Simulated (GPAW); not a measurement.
# TePb2S (R-3m) in GPAW: reference runs

Reference runs on TePb2S: the cell as given.

Everything below comes from runs of GPAW 26.7.0. Logs are shortened: lines on timing, memory, paths and dates and some standing lists are left out, and cuts for length are marked. The log counts tension as positive stress, the text compression.

## 1. Starting point

Symmetry: R-3m, No. 166, trigonal system. Conventional cell: a = 4.444 Å, b = 4.444 Å, c = 21.780 Å, α = 90.00°, β = 90.00°, γ = 120.00°. Around Pb (site symmetry 3m) lie 3 S at 3.04 Å and 3 Te at 3.25 Å. Te (site symmetry -3m) has 6 Pb at 3.25 Å as nearest neighbours. S (site symmetry -3m) is surrounded by 6 Pb at 3.04 Å.

The cell comes from a database or a generator and needn't be the stable form of this composition.

## 2. Single point, PBEsol

File run.py:

```python
from ase import Atoms
from ase.dft.bandgap import bandgap
from ase.io import write
from ase.units import Bohr, GPa
from gpaw import GPAW, PW, setup_paths
from gpaw.elf import elf_from_dft_calculation

setup_paths.insert(0, '.')

atoms = Atoms(['Pb', 'Pb', 'Te', 'S'],
              cell=[[2.2219760738, 1.2828584843, 7.2598916063],
                    [-2.2219760738, 1.2828584843, 7.2598916063],
                    [0.0, -2.5657169687, 7.2598916063]],
              scaled_positions=[[0.258288, 0.258288, 0.258288],
                                [0.741712, 0.741712, 0.741712],
                                [0.5, 0.5, 0.5],
                                [0.0, 0.0, 0.0]],
              pbc=True)

calc = GPAW(mode=PW(600),
            xc='PBEsol',
            kpts={'size': (7, 7, 7), 'gamma': True},
            occupations={'name': 'fermi-dirac', 'width': 0.05},
            nbands=33,
            convergence={'density': 1e-05, 'energy': 1e-05},
            maxiter=150,
            txt='gpaw.txt')
atoms.calc = calc
energy = atoms.get_potential_energy()
forces = atoms.get_forces()
stress = atoms.get_stress()
calc.write('gs.gpw')
write('result.traj', atoms)
print(f'Energy: {energy:.6f} eV')
print('Forces (eV/A):')
print(forces.round(4))
print('Stress (GPa):', (stress / GPa).round(3))
print('Fermi level:', round(calc.get_fermi_level(), 4), 'eV')
print(f'Gap: {bandgap(calc)[0]:.4f} eV, direct: {bandgap(calc, direct=True)[0]:.4f} eV')

# fields on the real-space grid
write('density.cube', atoms, data=calc.get_pseudo_density() * Bohr**3)
write('potential.cube', atoms, data=calc.get_electrostatic_potential())
write('elf.cube', atoms, data=elf_from_dft_calculation(calc).data)
```

Potentials or basis: PAW data sets generated in the run's folder for this functional, pw.

Command:

```
$ gpaw-setup -f PBEsol Pb S Te
$ OMP_NUM_THREADS=1 python run.py
```

gpaw.txt:

```text
__  _  _
 | _ |_)|_||  |
 |__||  | ||/\| - 26.7.0

Input parameters:
  mode=PW(ecut=600.0),
  convergence={'density': 1e-05, 'energy': 1e-05},
  kpts=MonkhorstPack(size=(7, 7, 7), gamma=True),
  maxiter=150,
  nbands=33,
  occupations=Occupations(name='fermi-dirac', width=0.05),
  xc=XC(name='PBEsol')

Diagonalizing LCAO Hamiltonian
Converting LCAO to pw mode

       Pb

       Te

       Pb

       S

Atoms  # Å, Bohr magnetons
|   | symbol |         x |         y |         z |    initial magnetic moments |
|---|--------|-----------|-----------|-----------|-----------------------------|
| 0 |     Pb | -0.000000 | -0.000000 |  5.625429 | ( 0.0000,  0.0000,  0.0000) |
| 1 |     Pb |  0.000000 | -0.000000 | 16.154246 | ( 0.0000,  0.0000,  0.0000) |
| 2 |     Te |  0.000000 | -0.000000 | 10.889837 | ( 0.0000,  0.0000,  0.0000) |
| 3 |      S |  0.000000 |  0.000000 |  0.000000 | ( 0.0000,  0.0000,  0.0000) |

Unit cell  # Å
| periodic |         x |         y |        z |  lengths |    angles |
|----------|-----------|-----------|----------|----------|-----------|
|      yes |  2.221976 |  1.282858 | 7.259892 | 7.699930 | 33.544838 |
|      yes | -2.221976 |  1.282858 | 7.259892 | 7.699930 | 33.544838 |
|      yes |  0.000000 | -2.565717 | 7.259892 | 7.699930 | 33.544838 |

Number of symmetries: 12
Symmetry operations  # r_c * U_cc + t_c -> r_c
|    | kind |            matrix            |
|----|------|------------------------------|
|  0 |  E   |  1, 0, 0,  0, 1, 0,  0, 0, 1 |
|  1 |  σ   |  1, 0, 0,  0, 0, 1,  0, 1, 0 |
|  2 |  σ   |  0, 1, 0,  1, 0, 0,  0, 0, 1 |
|  3 |  C3  |  0, 1, 0,  0, 0, 1,  1, 0, 0 |
|  4 |  C3  |  0, 0, 1,  1, 0, 0,  0, 1, 0 |
|  5 |  σ   |  0, 0, 1,  0, 1, 0,  1, 0, 0 |
|  6 |  C2  |  0, 0,-1,  0,-1, 0, -1, 0, 0 |
|  7 |  S6  |  0, 0,-1, -1, 0, 0,  0,-1, 0 |
|  8 |  S6  |  0,-1, 0,  0, 0,-1, -1, 0, 0 |
|  9 |  C2  |  0,-1, 0, -1, 0, 0,  0, 0,-1 |
| 10 |  C2  | -1, 0, 0,  0, 0,-1,  0,-1, 0 |
| 11 |  i   | -1, 0, 0,  0,-1, 0,  0, 0,-1 |

BZ-sampling:
  Number of BZ points: 343
  Number of IBZ points: 44

  Monkhorst-Pack size: [7, 7, 7]
  Monkhorst-Pack shift: [0, 0, 0]

K-points  # in reciprocal-cell coordinates
|     |                                coordinates |     weight |
|-----|--------------------------------------------|------------|
|   0 | (  0.00000000,   0.00000000,   0.00000000) | 0.00291545 |
|   1 | (  0.14285714,   0.00000000,  -0.14285714) | 0.01749271 |
|   2 | (  0.14285714,   0.00000000,   0.00000000) | 0.01749271 |
|   3 | (  0.14285714,   0.14285714,  -0.14285714) | 0.01749271 |
|   4 | (  0.14285714,   0.14285714,   0.00000000) | 0.01749271 |
|   5 | (  0.14285714,   0.14285714,   0.14285714) | 0.00583090 |
|   6 | (  0.28571429,  -0.14285714,  -0.14285714) | 0.01749271 |
|   7 | (  0.28571429,   0.00000000,  -0.28571429) | 0.01749271 |
|   8 | (  0.28571429,   0.00000000,  -0.14285714) | 0.03498542 |
|   9 | (  0.28571429,   0.00000000,   0.00000000) | 0.01749271 |
| ... |                                            |            |
|  43 | (  0.42857143,   0.42857143,   0.42857143) | 0.00583090 |

Plane wave coefficients: 4160
Cutoff: 600.0 eV

Spin-components: 1 (collinear spins)
Bands:           33
Projectors:      22
Spin-degeneracy: 2
Datatype:        complex128

Parallelization:
  kpt:    1
  domain: 1
  band:   1

Density:
  Valence electrons: 40.0
  Components: 1
  Grid points: [45 45 45]
  Charge: 0.0  # |e|

Potential:
  Grid points: [45 45 45]

species:
  Pb:
    name:    Lead
    Z:       82.0
    valence: 14
    core:    68
    charge:  0.0  # [|e|]
    compensation charges:
      type: gauss
      rc: 0.38  # [Å]
      lmax: 2
    cutoffs:
      filter: 2.36  # [Å]
      core: 2.43  # [Å]
    projectors
    | kind |    occ | energy [eV] | rcut [Å] |
    |------|--------|-------------|----------|
    |   6s |  2.000 |     -12.024 |    1.259 |
    |   6p |  2.000 |      -3.525 |    1.275 |
    |   5d | 10.000 |     -21.194 |    1.217 |
    |    s |        |      15.187 |    1.259 |
    |    p |        |      23.686 |    1.275 |
    |    d |        |       6.017 |    1.217 |

    Using partial waves for Pb as LCAO basis

  Te:
    name:    Tellurium
    Z:       52.0
    valence: 6
    core:    46
    charge:  0.0  # [|e|]
    compensation charges:
      type: gauss
      rc: 0.36  # [Å]
      lmax: 2
    cutoffs:
      filter: 2.09  # [Å]
      core: 3.17  # [Å]
    projectors
    | kind |    occ | energy [eV] | rcut [Å] |
    |------|--------|-------------|----------|
    |   5s |  2.000 |     -15.132 |    1.180 |
    |   5p |  4.000 |      -5.970 |    1.196 |
    |    s |        |      12.080 |    1.180 |
    |    p |        |      21.241 |    1.196 |
    |    d |        |       0.000 |    1.238 |

    Using partial waves for Te as LCAO basis

  S:
    name:    Sulfur
    Z:       16.0
    valence: 6
    core:    10
    charge:  0.0  # [|e|]
    compensation charges:
      type: gauss
      rc: 0.24  # [Å]
      lmax: 2
    cutoffs:
      filter: 1.77  # [Å]
      core: 1.66  # [Å]
    projectors
    | kind |    occ | energy [eV] | rcut [Å] |
    |------|--------|-------------|----------|
    |   3s |  2.000 |     -17.192 |    0.974 |
    |   3p |  4.000 |      -6.978 |    0.979 |
    |    s |        |      10.020 |    0.974 |
    |    p |        |      20.234 |    0.979 |
    |    d |        |       0.000 |    0.900 |

    Using partial waves for S as LCAO basis

Reference energy: -1329798.096429  # eV

eigensolver:
  PPCG
  Converge bands: occupied
  niter=2

density mixing:
  MSR1-Mixer
  Pratt-step length: 0.05
  Maximum mixing coefficient: 0.75
  Old densities: 10
  SVD Regularization: 0.005
  Good broyden scale: 1.0
  Trust region scale: 1.0
  Backstep threshold: 4.0
  History deletion threshold: 6.0
  Fourier metric: weight=20.0, sigma=0.015

occupation numbers:
  Fermi-Dirac:
    width: 0.0500  # eV

poisson solver:
  ecut: 4800.0  # eV

xc functional:
  name: PBEsol with 2 nearest neighbor stencil

convergence criteria:
- Maximum integral of absolute [dens]ity change: 1e-05 electrons / valence electron
- Maximum [total energy] change in last 3 cyles: 1e-05 eV / valence electron
- Maximum integral of absolute [eigenst]ate change: 4e-08 eV^2 / valence electron
maximum number of iterations: 150

SCF iterations
|iter     | |      energy | eigst |  dens |
|---------|-|-------------|-------|-------|
|iter:   1| |  -18.667364 | -0.05 |       |
|iter:   2| |  -18.527445 | -1.78 | -1.25 |
|iter:   3| |  -18.089601 | -1.79 | -1.30 |
|iter:   4| |  -18.086385 | -3.58 | -1.82 |
|iter:   5| |  -18.088068 | -3.92 | -2.19 |
|iter:   6| |  -18.086379 | -4.34 | -2.60 |
|iter:   7| |  -18.086397 | -5.71 | -3.23 |
|iter:   8| |  -18.086400c| -6.64 | -3.71 |
|iter:   9| |  -18.086400c| -7.90c| -4.47 |
|iter:  10| |  -18.086400c| -8.10c| -4.98 |
|iter:  11| |  -18.086400c| -8.50c| -5.65c|

Converged in 11 steps
Energy contributions relative to reference atoms: (reference = -1329798.096429)

Energy contributions:
  Kinetic:          25.188043
  Coulomb:         -27.977528
  Zero:              0.138965
  External:          0.000000
  Xc:              -15.435874
  Entropy:          -0.000013
  Spinorbit:         0.000000
  ----------------------------
  Free energy:     -18.086406
  Extrapolated:    -18.086400

dipole moment: (0.000000, 0.000000, -69.919736)  # |e|*Ang

Fermi level: 5.554
Eigenvalues  # (at kpt = [0.000, 0.000, 0.000])
| band index |      eig [eV] | occ [0-2] |
|------------|---------------|-----------|
|          0 |       -11.394 |     2.000 |
|        ... |               |           |
|         12 |        -3.149 |     2.000 |
|         13 |        -0.676 |     2.000 |
|         14 |         3.334 |     2.000 |
|         15 |         3.334 |     2.000 |
|         16 |         3.702 |     2.000 |
|         17 |         4.580 |     2.000 |
[... 8 lines left out ...]
|         26 |        11.413 |     0.000 |
|         27 |        11.556 |     0.000 |
|        ... |               |           |
|         32 |        13.794 |     0.000 |

Gap: 0.627 eV
Transition (v -> c):
  (s=0, k=0, n=19, [0.00, 0.00, 0.00]) -> (s=0, k=0, n=20, [0.00, 0.00, 0.00])
No difference between direct/indirect transitions

Forces  # eV/Ang
|       x |        y |        z |
|---------|----------|----------|
| 0.00000 | -0.00000 |  0.02667 |  # Pb   0
| 0.00000 |  0.00000 | -0.02667 |  # Pb   1
| 0.00000 |  0.00000 |  0.00000 |  # Te   2
| 0.00000 |  0.00000 |  0.00000 |  # S    3

Stress tensor  # eV/Ang^3
|         x |         y |         z |
|-----------|-----------|-----------|
|  0.017727 | -0.000000 | -0.000000 |
| -0.000000 |  0.017727 |  0.000000 |
| -0.000000 |  0.000000 |  0.017644 |

# Writing to gs.gpw (mode='')
```

Run time: 5.1 min. Hardware: 1 thread of Intel Xeon Platinum 8488C (Sapphire Rapids), shared host; peak memory 0.4 GiB.

Results:

```
Free energy            : -18.0864 eV
Pressure               : -2.8 GPa
Largest force          : 0.027 eV/Å
Band gap on the k mesh : 0.63 eV, direct
```

Forces in eV/Å, atoms in the order of the input:
```
Pb   0.000  0.000  0.027
Pb   0.000  0.000 -0.027
Te   0.000  0.000  0.000
S    0.000  0.000  0.000
```

Caveat: spin-orbit coupling is left out, which as a rule narrows the gap of such compounds by several tenths of an eV; an odd mesh through Γ misses points on the zone boundary, where band edges often lie; the program warned that so skewed a cell can give wrong results.
